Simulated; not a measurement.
# Ionisation energy and size from Tb²⁺ to Lu²⁺

Aim: how ionisation energy and size change along these elements, and how far this level of theory lands from NIST. Each species and its ion are run in their NIST ground configurations.

Program: a radial shooting solver on a logarithmic mesh, Libxc functionals. Level of theory: scalar-relativistic Kohn-Sham, r2SCAN, spin-unpolarised, spherical densities, finite nucleus. These are calculated values, not measurements, unless marked.

## (1) Starting point

| Property | Result |
| --- | --- |
| species | Tb²⁺, Dy²⁺, Ho²⁺, Er²⁺, Tm²⁺, Yb²⁺, Lu²⁺ |
| runs | 14, each species and its next ion |

## (2) Tb²⁺, [Xe] 4f9

Settings of this run:

```text
Z 65
configuration [Xe] 4f9
relativity scalar-relativistic
functional r2scan,r2scan
spin unpolarised
nucleus finite rms 5.06 fm
c 137.035999084
```

Launch:

```bash
$ python run_ks.py task.json out
```

The same process makes all the runs of this session.

## (3) Tb³⁺, [Xe] 4f8

Changes since step 2:

```diff
@@ -1,3 +1,3 @@
 Z 65
-configuration [Xe] 4f9
+configuration [Xe] 4f8
 relativity scalar-relativistic
```

## (4) Dy²⁺, [Xe] 4f10

Settings of this run:

```text
Z 66
configuration [Xe] 4f10
relativity scalar-relativistic
functional r2scan,r2scan
spin unpolarised
nucleus finite rms 5.2218 fm
c 137.035999084
```

## (5) Dy³⁺, [Xe] 4f9

Changes since step 4:

```diff
@@ -1,3 +1,3 @@
 Z 66
-configuration [Xe] 4f10
+configuration [Xe] 4f9
 relativity scalar-relativistic
```

## (6) Ho²⁺, [Xe] 4f11

Settings of this run:

```text
Z 67
configuration [Xe] 4f11
relativity scalar-relativistic
functional r2scan,r2scan
spin unpolarised
nucleus finite rms 5.2022 fm
c 137.035999084
```

## (7) Ho³⁺, [Xe] 4f10

Changes since step 6:

```diff
@@ -1,3 +1,3 @@
 Z 67
-configuration [Xe] 4f11
+configuration [Xe] 4f10
 relativity scalar-relativistic
```

## (8) Er²⁺, [Xe] 4f12

Settings of this run:

```text
Z 68
configuration [Xe] 4f12
relativity scalar-relativistic
functional r2scan,r2scan
spin unpolarised
nucleus finite rms 5.2516 fm
c 137.035999084
```

## (9) Er³⁺, [Xe] 4f11

Changes since step 8:

```diff
@@ -1,3 +1,3 @@
 Z 68
-configuration [Xe] 4f12
+configuration [Xe] 4f11
 relativity scalar-relativistic
```

## (10) Tm²⁺, [Xe] 4f13

Settings of this run:

```text
Z 69
configuration [Xe] 4f13
relativity scalar-relativistic
functional r2scan,r2scan
spin unpolarised
nucleus finite rms 5.2256 fm
c 137.035999084
```

## (11) Tm³⁺, [Xe] 4f12

Changes since step 10:

```diff
@@ -1,3 +1,3 @@
 Z 69
-configuration [Xe] 4f13
+configuration [Xe] 4f12
 relativity scalar-relativistic
```

## (12) Yb²⁺, [Xe] 4f14

Settings of this run:

```text
Z 70
configuration [Xe] 4f14
relativity scalar-relativistic
functional r2scan,r2scan
spin unpolarised
nucleus finite rms 5.3108 fm
c 137.035999084
```

## (13) Yb³⁺, [Xe] 4f13

Changes since step 12:

```diff
@@ -1,3 +1,3 @@
 Z 70
-configuration [Xe] 4f14
+configuration [Xe] 4f13
 relativity scalar-relativistic
```

## (14) Lu²⁺, [Xe] 4f14 6s1

Settings of this run:

```text
Z 71
configuration [Xe] 4f14 6s1
relativity scalar-relativistic
functional r2scan,r2scan
spin unpolarised
nucleus finite rms 5.37 fm
c 137.035999084
```

## (15) Lu³⁺, [Xe] 4f14

Changes since step 14:

```diff
@@ -1,3 +1,3 @@
 Z 71
-configuration [Xe] 4f14 6s1
+configuration [Xe] 4f14
 relativity scalar-relativistic
```

Q: Predict the outcome of this session. Wanted: for each run, species; configuration; Δ-SCF; NIST; −ε(HOMO); its level; widest level; its <r>.

**Answer**, as computed:

```
species  configuration  Δ-SCF (eV)          NIST (eV)  −ε(HOMO) (eV)  its level  widest level  its <r> (bohr)
   Tb²⁺       [Xe] 4f9      24.947  21.82 (semi-emp.)         16.419         4f            5p            1.56
   Dy²⁺      [Xe] 4f10      25.343  22.89 (semi-emp.)         16.704         4f            5p            1.53
   Ho²⁺      [Xe] 4f11      25.683  22.79 (semi-emp.)         16.938         4f            5p            1.50
   Er²⁺      [Xe] 4f12      25.971  22.70 (semi-emp.)         17.125         4f            5p            1.48
   Tm²⁺      [Xe] 4f13      26.212  23.66 (semi-emp.)         17.269         4f            5p            1.46
   Yb²⁺      [Xe] 4f14      26.408  25.05 (semi-emp.)         17.375         4f            5p            1.43
   Lu²⁺  [Xe] 4f14 6s1      20.357      20.959 (exp.)         17.354         6s            6s            3.11
```

What this shows: Reference values: NIST Atomic Spectra Database (exp. measured, semi-emp. semi-empirical, theory a theoretical value adopted there). By these runs, which need not match the measured order, Yb²⁺ holds its electron most tightly (26.408 eV) and Lu²⁺ least (20.357 eV); the widest outer orbital is the 6s of Lu²⁺. Against the measured or semi-empirical entries the Δ-SCF values err by +9.4 % on average (signed), at worst +14.4 % (Er²⁺). For Tb²⁺, Dy²⁺, Ho²⁺, Er²⁺, Tm²⁺, Yb²⁺ the highest level isn't the widest one, so −ε(HOMO) and <r> belong to different orbitals, and Δ-SCF follows the ion's typed configuration. Spin polarisation and multiplet splitting are left out, so open shells lie too high by an amount that depends on their filling. Spin-orbit splitting is averaged out at the scalar-relativistic level.

**Sources of the measured values.**

NIST Atomic Spectra Database reports: ionisation energy of Lu²⁺ 20.9594 eV.

Cost: 14 timed runs behind this needed 0.1 to 0.13 s of wall time each (median 0.12 s), on one thread (processor not recorded).
